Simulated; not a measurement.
# PrSi: from a guess to a relaxed structure

Where does this trial cell of PrSi go when cell and atoms are let free?

Program: an electronic-structure code. Level of theory: DFT PBE, scalar-relativistic, plane waves, PAW; 4f electrons in the core of a trivalent norm-conserving potential. These are calculated values, not measurements.

1 further run of the same task is left out (it didn't finish).

## (1) The starting structure

The structure is tetragonal, space group I4/mmm (No. 139). Conventional cell: a = 3.966 Å, b = 3.966 Å, c = 4.898 Å, α = 90.00°, β = 90.00°, γ = 90.00°. Pr (site symmetry 4/mmm) has 6 Si at 2.45 to 2.80 Å in its first shell of neighbours. Si (site symmetry 4/mmm) has 6 Pr at 2.45 to 2.80 Å in its first shell of neighbours.

As a file:

```
CELL_PARAMETERS angstrom
-1.98313 1.98313 2.44880
1.98313 -1.98313 2.44880
1.98313 1.98313 -2.44880
ATOMIC_POSITIONS crystal
Pr 0.50000 0.50000 0.00000
Si 0.00000 0.00000 0.00000
```

A structure generator made this guess: species swapped into a database cell of NbH (I4/mmm, No. 139), with Si on the Nb sites and Pr on the H sites. Its size is a rough estimate.

## (2) Probe: one point on a coarse mesh

input.yaml reads:

```yaml
crystal:
  lattice:
    - [-1.98313327, 1.98313327, 2.44879991]
    - [1.98313327, -1.98313327, 2.44879991]
    - [1.98313327, 1.98313327, -2.44879991]
  atoms:
    - { symbol: Pr, position: [0.5, 0.5, 0.0] }
    - { symbol: Si, position: [0.0, 0.0, 0.0] }
basis:
  ecutwfc: 660
kpoints:
  mp_grid: { grid: [6, 6, 6] }
hamiltonian:
  xc: pbe
  pseudopotentials:
    kind: paw
    paw: { Pr: "pseudopotentials/pbe/nc/lanthanide_3plus/Pr.nc.paw" }
scf:
  occupations: { method: gaussian, width: 0.1 }
  lower_state_search: "off"
output:
  forces: true
  stress: true
  eigenvalues: true
```

Command:

```bash
dft run input.yaml --threads 1 --pin off --max-ram 2560MiB --backend cpu --events-out ev --progress --plain --runs-dir out
```

Standard output, shortened:

```text
[...]
SCF converged after 6 iterations
Free energy (F): -1637.022810 eV
[...]
E sigma→0 (E₀):  -1637.021054 eV
Entropy (-TS):   -0.003511 eV (-1.755 meV/atom)
Fermi energy:    13.267106 eV
[...]
--- Forces (eV/Å), atoms counted from 1 ---
  atom   1  Pr    -0.00000000     0.00000000    -0.00000000
  atom   2  Si    -0.00000000    -0.00000000    -0.00000000
[...]
--- Stress (GPa, compression-positive) ---
       30.786743       0.000000       0.000000
        0.000000      30.786743       0.000000
        0.000000      -0.000000      71.944685
  P = ⅓ Tr σ = 44.5061 GPa (445.061 kbar)
--- Band table (eV; the first three rows and the last of 30) ---
  k-point 0: bands = ["-21.3952", "-3.6151", "-2.9700", "-2.9700", "4.9930", "13.8276", "13.8276", "15.0775", "15.4225", "15.5911", "15.6788", "15.6788"]
[...]
```

Run time: 1.4 s. Hardware: 1 thread of Arm Neoverse V2, shared host; peak memory 0.29 GiB.

From the probe: pressure 44.5 GPa, largest force 0.00 eV/Å, gap on this mesh none (metal). A cheap, loose relaxation comes first.

## (3) Coarse relaxation

input.yaml: that of step 2 with these lines changed.

```diff
@@ -24 +24,6 @@
   eigenvalues: true
+relax:
+  adjacent_minimum: "off"
+  f_tol: 0.04
+  max_steps: 70
+  cell: { stress_tol: 0.4 }
```

Command:

```bash
dft run input.yaml --threads 1 --pin off --max-ram 2560MiB --backend cpu --events-out ev --progress --plain --runs-dir out
```

Standard output:

```text
Warning: RAYON_NUM_THREADS=1 ignored (pool sized by the plan → 1); use --threads N
Pr: read from a norm-conserving record beside PAW files; such a site has no one-centre terms, and under a hybrid no exact exchange with its core (scaled_semilocal), whatever hamiltonian.pseudopotentials.frozen_core_exchange says
Engine: dft, aarch64-unknown-linux-gnu
Pseudopotentials: kind: paw
Pseudopotential: Pr, nc, valence charge 11, recommended cutoff 653.07327 eV (normal), <dir>
Pseudopotential: Si, paw, valence charge 4, recommended cutoff 420 eV (normal), Si.paw
Functional definition: PBE
  parameter kappa = 0.804
  parameter beta = 0.06672455060314922
  exchange = pbe_x(kappa = kappa, mu = beta*pi^2/3)
  correlation = pbe_c(beta = beta)
Crystal: 2 atoms, lattice volume = 38.523 Å³
Basis set: ecut = 660 eV, 1471 PW (Γ), exchange–correlation on 64×64×64 points (8 copies of the dense FFT grid, shifted against one another)
Bands: 12, of which v1, the nominal top of the filled ones, is band 8 counted from 1 (7 counted from 0)
Symmetry: 16 space group operations
Space group: I4/mmm (ITA 139), of the structure as read, at distance tolerance 3.4e-5 Å
k-points: 30 of 216
Non-local potential: Pr, projectors of the file, l = 0: 2, l = 1: 2, l = 2: 2, l = 3: 1
Non-local potential: Si, projectors of the file, l = 0: 2, l = 1: 2, l = 2: 2
PAW form: soft (Blöchl's): semilocal exchange-correlation on the pseudo side does not see the compensation charge
PAW one-centre angular grid: Si, 110 points (default); XC on 64 Gauss nodes
Initial density: superposition of atomic densities (chi_scale 0.1, normalization cell, long waves kept (reshape's long-wave potential 0.00 eV rms))
Initial wavefunctions: pseudopotential atomic-orbital guess
Functional: x = pbe(κ = 0.804, μ = 0.2195149727645171), c = pbe(β = 0.06672455060314922)
SCF iter   1: F=—  HF=-1637.082445 eV  |F-HF|=—  |Δ(HF+E_count)|=         —  Δρ=2.35e-2  dr2=1.75e-1  ethr=3.10e-3  ⟨swp⟩=5.1  Hψ=2290  notcnv=0
preconditioner: auto → Kerker (q_TF=auto, 2.331 Å⁻¹)  [metal: Δε(μ)=0.046 eV  Ē_g=13.950 eV  σ=0.100 eV  W_gap=0.25  n_scr=12 (ndim 8)  ℏωp=21.6 eV  f_vac=0.000  D(μ)=0.81/eV (n_scr^D=0)]
SCF iter   2: F=—  HF=-1637.042073 eV  |F-HF|=—  |Δ(HF+E_count)|=   4.04e-2  Δρ=1.46e-2  dr2=7.13e-2  ethr=1.17e-3  ⟨swp⟩=1.1  Hψ=602  notcnv=0
SCF iter   3: F=—  HF=-1637.022949 eV  |F-HF|=—  |Δ(HF+E_count)|=   1.91e-2  Δρ=1.58e-3  dr2=1.11e-3  ethr=4.76e-4  ⟨swp⟩=2.7  Hψ=600  notcnv=0
SCF iter   4: F=—  HF=-1637.022812 eV  |F-HF|=—  |Δ(HF+E_count)|=   1.38e-4  Δρ=4.26e-4  dr2=8.35e-5  ethr=7.39e-6  ⟨swp⟩=2.1  Hψ=450  notcnv=0
SCF iter   5: F=—  HF=-1637.022809 eV  |F-HF|=—  |Δ(HF+E_count)|=   2.28e-6  Δρ=7.23e-5  dr2=1.50e-6  ethr=5.57e-7  ⟨swp⟩=2.1  Hψ=503  notcnv=0
SCF iter   6: F=-1637.022810 eV  HF=-1637.022810 eV  |F-HF|=6.37e-9  |Δ(HF+E_count)|=   4.29e-7  Δρ=9.63e-6  dr2=3.73e-8  ethr=6.67e-10  ⟨swp⟩=7.7  Hψ=1981  notcnv=0
SCF 1 converged in 6 iterations: F = -1637.022810 eV  dr2 = 3.73e-8
relax step   1: F+E_penalty+E_count = -1637.02280969 eV  Δ(F+E_penalty+E_count) = +0.000e0 eV  max|allowed force component| = 1.310e-31 eV/Å  Δτ_max = 0.0000 Å  P = +44.506 GPa  Ω = 38.523 Å³  (6 SCF iters, dr2 threshold 1.00e-7 eV, accepted)
Crystal: 2 atoms, lattice volume = 42.524 Å³
Basis set: ecut = 660 eV, 1635 PW (Γ), exchange–correlation on 64×64×64 points (8 copies of the dense FFT grid, shifted against one another)
Initial density: handed on by an earlier stage of this run
Initial wavefunctions: those handed on with the density
iter 1 solved again at ethr=7.80e-5 eV; its pass at ethr=3.10e-3 eV (dr2=1.17e-2 eV) is discarded
SCF iter   1: F=—  HF=-1638.028755 eV  |F-HF|=—  |Δ(HF+E_count)|=         —  Δρ=5.28e-3  dr2=1.13e-2  ethr=7.80e-5  ⟨swp⟩=1.0  Hψ=2803  notcnv=0
preconditioner: auto → Kerker (q_TF=auto, 2.293 Å⁻¹)  [metal: Δε(μ)=0.056 eV  Ē_g=13.605 eV  σ=0.100 eV  W_gap=0.30  n_scr=12 (ndim 8)  ℏωp=20.5 eV  f_vac=0.000  D(μ)=1.68/eV (n_scr^D=14)]
SCF iter   2: F=—  HF=-1638.026077 eV  |F-HF|=—  |Δ(HF+E_count)|=   2.68e-3  Δρ=3.19e-3  dr2=4.39e-3  ethr=7.53e-5  ⟨swp⟩=1.0  Hψ=360  notcnv=0
SCF iter   3: F=—  HF=-1638.024785 eV  |F-HF|=—  |Δ(HF+E_count)|=   1.29e-3  Δρ=3.85e-4  dr2=7.42e-5  ethr=2.92e-5  ⟨swp⟩=2.8  Hψ=585  notcnv=0
SCF iter   4: F=—  HF=-1638.024781 eV  |F-HF|=—  |Δ(HF+E_count)|=   4.55e-6  Δρ=1.00e-4  dr2=5.08e-6  ethr=4.95e-7  ⟨swp⟩=2.6  Hψ=572  notcnv=0
SCF iter   5: F=-1638.024781 eV  HF=-1638.024781 eV  |F-HF|=3.43e-8  |Δ(HF+E_count)|=   1.38e-7  Δρ=2.05e-5  dr2=1.75e-7  ethr=1.33e-9  ⟨swp⟩=5.1  Hψ=2127  notcnv=0
SCF 2 converged in 5 iterations: F = -1638.024781 eV  dr2 = 1.75e-7
relax step   2: F+E_penalty+E_count = -1638.02478066 eV  Δ(F+E_penalty+E_count) = -1.002e0 eV  max|allowed force component| = 7.889e-31 eV/Å  Δτ_max = 0.0000 Å  P = +27.356 GPa  Ω = 42.524 Å³  energy of the carried Pulay correction = -8.535e-5 eV  (5 SCF iters, dr2 threshold 2.00e-7 eV, accepted)
Crystal: 2 atoms, lattice volume = 46.473 Å³
Basis set: ecut = 660 eV, 1787 PW (Γ), exchange–correlation on 64×64×64 points (8 copies of the dense FFT grid, shifted against one another)
iter 1 solved again at ethr=3.72e-5 eV; its pass at ethr=3.10e-3 eV (dr2=5.58e-3 eV) is discarded
SCF iter   1: F=—  HF=-1638.645570 eV  |F-HF|=—  |Δ(HF+E_count)|=         —  Δρ=3.81e-3  dr2=5.26e-3  ethr=3.72e-5  ⟨swp⟩=2.2  Hψ=3002  notcnv=0
preconditioner: auto → Kerker (q_TF=auto, 2.260 Å⁻¹)  [metal: Δε(μ)=0.082 eV  Ē_g=13.322 eV  σ=0.100 eV  W_gap=0.44  n_scr=12 (ndim 8)  ℏωp=19.6 eV  f_vac=0.000  D(μ)=1.89/eV (n_scr^D=14)]
SCF iter   2: F=—  HF=-1638.644655 eV  |F-HF|=—  |Δ(HF+E_count)|=   9.15e-4  Δρ=2.25e-3  dr2=1.98e-3  ethr=3.50e-5  ⟨swp⟩=1.0  Hψ=360  notcnv=0
SCF iter   3: F=—  HF=-1638.644300 eV  |F-HF|=—  |Δ(HF+E_count)|=   3.55e-4  Δρ=2.88e-4  dr2=5.20e-5  ethr=1.32e-5  ⟨swp⟩=2.1  Hψ=564  notcnv=0
SCF iter   4: F=—  HF=-1638.644302 eV  |F-HF|=—  |Δ(HF+E_count)|=   1.67e-6  Δρ=7.75e-5  dr2=2.84e-6  ethr=3.47e-7  ⟨swp⟩=1.8  Hψ=504  notcnv=0
SCF iter   5: F=-1638.644302 eV  HF=-1638.644302 eV  |F-HF|=4.59e-11  |Δ(HF+E_count)|=   2.77e-7  Δρ=1.28e-5  dr2=3.30e-8  ethr=1.33e-9  ⟨swp⟩=4.5  Hψ=2063  notcnv=0
SCF 3 converged in 5 iterations: F = -1638.644302 eV  dr2 = 3.30e-8
relax step   3: F+E_penalty+E_count = -1638.64430187 eV  Δ(F+E_penalty+E_count) = -6.195e-1 eV  max|allowed force component| = 1.933e-29 eV/Å  Δτ_max = 0.0000 Å  P = +15.937 GPa  Ω = 46.473 Å³  energy of the carried Pulay correction = -1.618e-4 eV  (5 SCF iters, dr2 threshold 2.00e-7 eV, accepted)
[... 10 lines left out ...]
relax step   4: F+E_penalty+E_count = -1638.99907594 eV  Δ(F+E_penalty+E_count) = -3.548e-1 eV  max|allowed force component| = 1.893e-29 eV/Å  Δτ_max = 0.0000 Å  P = +8.445 GPa  Ω = 50.130 Å³  energy of the carried Pulay correction = -2.266e-4 eV  (5 SCF iters, dr2 threshold 2.00e-7 eV, accepted)
[... 10 lines left out ...]
relax step   5: F+E_penalty+E_count = -1639.16506616 eV  Δ(F+E_penalty+E_count) = -1.660e-1 eV  max|allowed force component| = 1.627e-30 eV/Å  Δτ_max = 0.0000 Å  P = +2.866 GPa  Ω = 53.376 Å³  energy of the carried Pulay correction = -2.800e-4 eV  (5 SCF iters, dr2 threshold 2.00e-7 eV, accepted)
[... 10 lines left out ...]
relax step   6: F+E_penalty+E_count = -1639.19273747 eV  Δ(F+E_penalty+E_count) = -2.767e-2 eV  max|allowed force component| = 1.321e-29 eV/Å  Δτ_max = 0.0000 Å  P = +0.343 GPa  Ω = 55.175 Å³  energy of the carried Pulay correction = -3.080e-4 eV  (5 SCF iters, dr2 threshold 2.00e-7 eV, accepted)
[... 8 lines left out ...]
relax step   7: F+E_penalty+E_count = -1639.19385079 eV  Δ(F+E_penalty+E_count) = -1.113e-3 eV  max|allowed force component| = 1.092e-28 eV/Å  Δτ_max = 0.0000 Å  P = -0.039 GPa  Ω = 55.456 Å³  energy of the carried Pulay correction = -3.123e-4 eV  (4 SCF iters, dr2 threshold 2.00e-7 eV, accepted)
[... 10 lines left out ...]
relax step   8: F+E_penalty+E_count = -1639.21749892 eV  Δ(F+E_penalty+E_count) = -2.365e-2 eV  max|allowed force component| = 1.142e-28 eV/Å  Δτ_max = 0.0000 Å  P = +0.576 GPa  Ω = 55.456 Å³  stress off target by 1.25e0 GPa  SCF on the basis re-selected at this cell (its energy is not comparable with the rows above)  (5 SCF iters)
[... 12 lines left out ...]
relax step   9: F+E_penalty+E_count = -1639.21928357 eV  Δ(F+E_penalty+E_count) = -1.785e-3 eV  max|allowed force component| = 1.602e-31 eV/Å  Δτ_max = 0.0000 Å  P = +0.083 GPa  Ω = 55.896 Å³  energy of the carried Pulay correction = -7.618e-6 eV  (5 SCF iters, dr2 threshold 2.00e-7 eV, accepted)
iter 1 solved again at ethr=9.04e-8 eV; its pass at ethr=3.10e-3 eV (dr2=1.36e-5 eV) is discarded
SCF iter   1: F=—  HF=-1639.219291 eV  |F-HF|=—  |Δ(HF+E_count)|=         —  Δρ=2.60e-6  dr2=1.07e-9  ethr=9.04e-8  ⟨swp⟩=3.1  Hψ=3310  notcnv=0
eigensolver tolerance schedule: the retry pair's looser diagonalisation over-reported the residual by 12656.89 of it (diagonalisation noise at 0.58 of the residual, at the tolerance the schedule requests for it); recorded, not acted on — ethr = c·dr2/N_el stays at c = 1.0e-1
preconditioner: auto → none  [insulator: Δε(μ)=0.130 eV  Ē_g=12.940 eV  σ=0.100 eV  W_gap=0.51  n_scr=14 (ndim 8)  ℏωp=17.9 eV  f_vac=0.000  D(μ)=0.87/eV (n_scr^D=0)  ε∞_Penn≈2.9]
SCF iter   2: F=—  HF=-1639.219290 eV  |F-HF|=—  |Δ(HF+E_count)|=   7.43e-7  Δρ=1.34e-6  dr2=2.08e-10  ethr=7.14e-12  ⟨swp⟩=7.8  Hψ=1897  notcnv=0
SCF iter   3: F=-1639.219290 eV  HF=-1639.219290 eV  |F-HF|=4.02e-10  |Δ(HF+E_count)|=  6.67e-10  Δρ=7.78e-7  dr2=3.39e-11  ethr=1.38e-12  ⟨swp⟩=3.0  Hψ=1209  notcnv=0
SCF 10 converged in 3 iterations: F = -1639.219290 eV  dr2 = 3.39e-11
relax step  10: F+E_penalty+E_count = -1639.21929020 eV  Δ(F+E_penalty+E_count) = -6.633e-6 eV  max|allowed force component| = 1.726e-30 eV/Å  Δτ_max = 0.0000 Å  P = +0.082 GPa  Ω = 55.896 Å³  stress off target by 1.60e-1 GPa  SCF on the basis re-selected at this cell (its energy is not comparable with the rows above)  (3 SCF iters)
basis re-selected at this cell: Δ(F+E_penalty+E_count) = -6.633e-6 eV, ΔP = -0.001 GPa vs the last step (what re-selecting the basis moved, of the pressure what is left beyond the Pulay correction that the steps carried, after the strain that the cell walked since its last selection, with what the two solves' SCF thresholds leave and, on support functions, any second-order correction that the steps lacked; it is no measure of the basis error at this ecutwfc). This SCF's stress stands 1.60e-1 GPa from its target on what of the cell is left free (relax.cell.stress_tol is 4.00e-1 GPa) and its largest allowed force component is 1.73e-30 eV/Å (relax.f_tol is 4.00e-2 eV/Å): within both
SCF converged after 3 iterations
Free energy (F): -1639.219290 eV
Harris-Foulkes:  -1639.219290 eV  (|F-HF|=4.02e-10)
Internal energy: -1639.214915 eV  (E = F + TS)
E sigma→0 (E₀):  -1639.217103 eV
Entropy (-TS):   -0.004375 eV (-2.187 meV/atom)
Fermi energy:    8.201847 eV
--- Per-component energies (eV) ---
  E_band       = -68.674428
  E_kinetic    = 271.394169
  E_local      = -473.976587  (includes V_loc(G=0)·N_el)
  E_nonlocal   = 88.779345
  E_hartree    = 133.679893
  E_xc         = -287.795383
  E_vxc        = -220.113847  (∫ρ·V_xc dr)
  E_paw        = -512.429082  (= ΣΔE_a)
  E_vpaw       = -2.117341  (= ΣTr[D̂ρ^β])
  E_aug_tail   = 0.000002  (compensation charges beyond the density's cutoff)
  E_ewald      = -858.867273
  E_smearing   = -0.004375  (= −TS)
  E_closure    = -0.000000  (closes the sum)
  Σ components = -1639.219290   (vs F -1639.219290, Δ=0.00e0)
--- Forces (eV/Å), atoms counted from 1 ---
  atom   1  Pr     0.00000000    -0.00000000     0.00000000
  atom   2  Si    -0.00000000     0.00000000    -0.00000000
  max |Σ_I F_I| component: 2.86e-30 eV/Å
--- Stress (GPa, compression-positive) ---
        0.043571       0.000000       0.000000
        0.000000       0.043571       0.000000
        0.000000       0.000000       0.159962
  P = ⅓ Tr σ = 0.0824 GPa (0.824 kbar)
--- Band table (eV; the first three rows and the last of 30) ---
  k-point 0: bands = ["-27.1786", "-9.0245", "-9.0241", "-9.0241", "0.8062", "9.8638", "9.8638", "9.8720", "10.3113", "10.3113", "10.3157", "10.5768"]
  k-point 1: bands = ["-27.1707", "-9.1169", "-9.0558", "-9.0551", "1.2594", "7.6756", "9.2064", "9.2066", "9.2677", "10.8175", "11.8119", "11.8152"]
  k-point 2: bands = ["-27.1552", "-9.2719", "-9.1178", "-9.1167", "1.7755", "6.8725", "8.4162", "9.1690", "9.1711", "11.3627", "13.3588", "13.3590"]
  k-point 29: bands = ["-27.1474", "-9.3366", "-9.1482", "-9.1482", "1.7213", "7.5876", "8.0813", "9.3615", "9.3615", "11.6871", "13.3652", "13.3652"]
--- Relaxed structure (8 steps of the walk, 8 accepted, 2 SCFs on fresh bases) ---
  F+E_penalty+E_count = -1639.21929020 eV   max|allowed force component| = 1.726e-30 eV/Å   (the final SCF, on the basis selected at the relaxed cell)
  cell:  # Å, volume = 55.8963 Å³
    - [-2.1465372751183325, 2.1465372751183325, 3.0328189883064387]
    - [2.1465372751183325, -2.1465372751183325, 3.0328189883064387]
    - [2.1465372751183325, 2.1465372751183325, -3.0328189883064387]
  atoms:
    - { symbol: Pr, position: [0.5, 0.5, -6.535020234319888e-35] }
    - { symbol: Si, position: [2.1167920288190697e-36, 9.999101467638533e-35, 9.711550774332156e-35] }
```

It took 17 s on 1 thread of Arm Neoverse V2, shared host; peak memory 0.33 GiB.

Step by step:

| step | E - E(step 1) (eV/cell) | largest force component (eV/Å) | pressure (GPa) | volume (Å³) |
| --- | --- | --- | --- | --- |
| 1 | 0.0000 | 0.0000 | 44.51 | 38.52 |
| 2 | -1.0020 | 0.0000 | 27.36 | 42.52 |
| 3 | -1.6215 | 0.0000 | 15.94 | 46.47 |
| 4 | -1.9763 | 0.0000 | 8.45 | 50.13 |
| 5 | -2.1423 | 0.0000 | 2.87 | 53.38 |
| 6 | -2.1699 | 0.0000 | 0.34 | 55.17 |
| 7 | -2.1710 | 0.0000 | -0.04 | 55.46 |
| 8 | -2.1947 | 0.0000 | 0.58 | 55.46 |
| 9 | -2.1965 | 0.0000 | 0.08 | 55.90 |
| 10 | -2.1965 | 0.0000 | 0.08 | 55.90 |

Step 1 is the start. Steps 8, 10 each repeat the geometry before them on a plane-wave basis chosen anew, so the energy can jump there without any move.

Lengths and angles in the start's conventional setting:

|  | before | after | change |
| --- | --- | --- | --- |
| a (Å) | 3.966 | 4.293 | +8.2 % |
| b (Å) | 3.966 | 4.293 | +8.2 % |
| c (Å) | 4.898 | 6.066 | +23.8 % |
| volume (Å³/atom) | 19.26 | 27.95 | +45.1 % |
| shortest distance (Å) | 2.449 | 3.033 | +23.8 % |
| space group (0.01 Å) | I4/mmm | Fm-3m | changed |

The run keeps the 16 symmetry operations of the start, so it could not have lowered the symmetry.

## (4) Final relaxation

The end of the coarse run is made exact in the group found at a tolerance of 0.06 Å and reduced to its primitive cell.

input.yaml reads:

```yaml
crystal:
  lattice:
    - [0.0, 3.0347144138, 3.0347144138]
    - [3.0347144138, 0.0, 3.0347144138]
    - [3.0347144138, 3.0347144138, 0.0]
  atoms:
    - { symbol: Pr, position: [0.5, 0.5, 0.5] }
    - { symbol: Si, position: [0.0, 0.0, 0.0] }
basis:
  ecutwfc: 660
kpoints:
  mp_grid: { grid: [16, 16, 16] }
hamiltonian:
  xc: pbe
  pseudopotentials:
    kind: paw
    paw: { Pr: "pseudopotentials/pbe/nc/lanthanide_3plus/Pr.nc.paw" }
scf:
  occupations: { method: gaussian, width: 0.1 }
output:
  forces: true
  stress: true
  eigenvalues: true
relax:
  adjacent_minimum: "off"
  f_tol: 0.01
  max_steps: 80
  cell: { stress_tol: 0.05 }
```

Command:

```bash
dft run input.yaml --threads 1 --pin off --max-ram 2560MiB --backend cpu --events-out ev --progress --plain --runs-dir out
```

Standard output, shortened:

```text
Warning: RAYON_NUM_THREADS=1 ignored (pool sized by the plan → 1); use --threads N
Pr: read from a norm-conserving record beside PAW files; such a site has no one-centre terms, and under a hybrid no exact exchange with its core (scaled_semilocal), whatever hamiltonian.pseudopotentials.frozen_core_exchange says
[...]
Pseudopotentials: kind: paw
Pseudopotential: Pr, nc, valence charge 11, recommended cutoff 653.07327 eV (normal), <dir>
Pseudopotential: Si, paw, valence charge 4, recommended cutoff 420 eV (normal), Si.paw
Functional definition: PBE
[...]
Crystal: 2 atoms, lattice volume = 55.896 Å³
Basis set: ecut = 660 eV, 2109 PW (Γ), exchange–correlation on 72×72×72 points (8 copies of the dense FFT grid, shifted against one another)
Bands: 12, of which v1, the nominal top of the filled ones, is band 8 counted from 1 (7 counted from 0)
Symmetry: 48 space group operations
[...]
--- Stress (GPa, compression-positive) ---
       -0.000181      -0.000000      -0.000000
       -0.000000      -0.000181      -0.000000
       -0.000000      -0.000000      -0.000181
  P = ⅓ Tr σ = -0.0002 GPa (-0.002 kbar)
--- Band table (eV; the first three rows and the last of 145) ---
  k-point 0: bands = ["-27.2015", "-9.0471", "-9.0471", "-9.0471", "0.7903", "9.8484", "9.8484", "9.8484", "10.2888", "10.2888", "10.2888", "10.5590"]
[...]
--- Relaxed structure (3 steps of the walk, 3 accepted, 1 SCFs on fresh bases) ---
  F+E_penalty+E_count = -1639.19431345 eV   max|allowed force component| = 7.691e-30 eV/Å   (the final SCF, on the basis selected at the relaxed cell)
  cell:  # Å, volume = 55.9949 Å³
    - [2.1145793936516696e-33, 3.0364962852090014, 3.0364962852090014]
    - [3.0364962852090014, 2.2929174148030153e-33, 3.0364962852090014]
    - [3.0364962852090014, 3.0364962852090014, 1.8598107920068903e-33]
  atoms:
    - { symbol: Pr, position: [0.5, 0.5, 0.5] }
    - { symbol: Si, position: [-2.908734631376651e-35, 2.512088999824591e-35, 2.2476585787883415e-35] }
```

It took 30 s on 1 thread of Arm Neoverse V2, shared host; peak memory 0.46 GiB.

The steps of the relaxation:

```csv
step,E - E(step 1) (eV/cell),largest force component (eV/Å),pressure (GPa),volume (Å³)
1,0.0000,0.0000,0.10,55.90
2,0.0000,0.0000,-0.07,56.06
3,0.0000,0.0000,0.00,55.99
4,0.0000,0.0000,0.00,55.99
```

Step 1 is the start. Step 4 repeats the geometry before it on a plane-wave basis chosen anew for that cell, so its energy need not be comparable with the rows above.

Lengths and angles in the start's conventional setting:

|  | before | after | change |
| --- | --- | --- | --- |
| a (Å) | 6.069 | 6.073 | +0.1 % |
| b (Å) | 6.069 | 6.073 | +0.1 % |
| c (Å) | 6.069 | 6.073 | +0.1 % |
| volume (Å³/atom) | 27.95 | 28.00 | +0.2 % |
| shortest distance (Å) | 3.035 | 3.036 | +0.1 % |
| space group (0.01 Å) | Fm-3m | Fm-3m | same |

Forces and stress were held to the start's 48 operations: a distortion of lower symmetry was not tested.

## (5) What came out

```
                              quantity                                                                      value
symmetry at the end (tolerance 0.05 Å)                                                space group Fm-3m (No. 225)
                     conventional cell  a = 6.073 Å, b = 6.073 Å, c = 6.073 Å, α = 90.00°, β = 90.00°, γ = 90.00°
                                volume                                                              28.00 Å³/atom
              energy over the elements                                                              -0.41 eV/atom
                       gap on the mesh                                                               none (metal)
```

**Reading.** The symmetry goes from space group I4/mmm (No. 139) to space group Fm-3m (No. 225), and the volume per atom grows by 45.4 % from the first guess. It lies below the elements, which doesn't yet make it stable: competing phases were not computed in this session. No finished test with a distortion of lower symmetry is shown, so the end may be a saddle point. Spin-orbit coupling is left out for Pr. The lanthanide's 4f electrons sit in the core of its potential, so it is trivalent by construction and shows no f bands or moments.

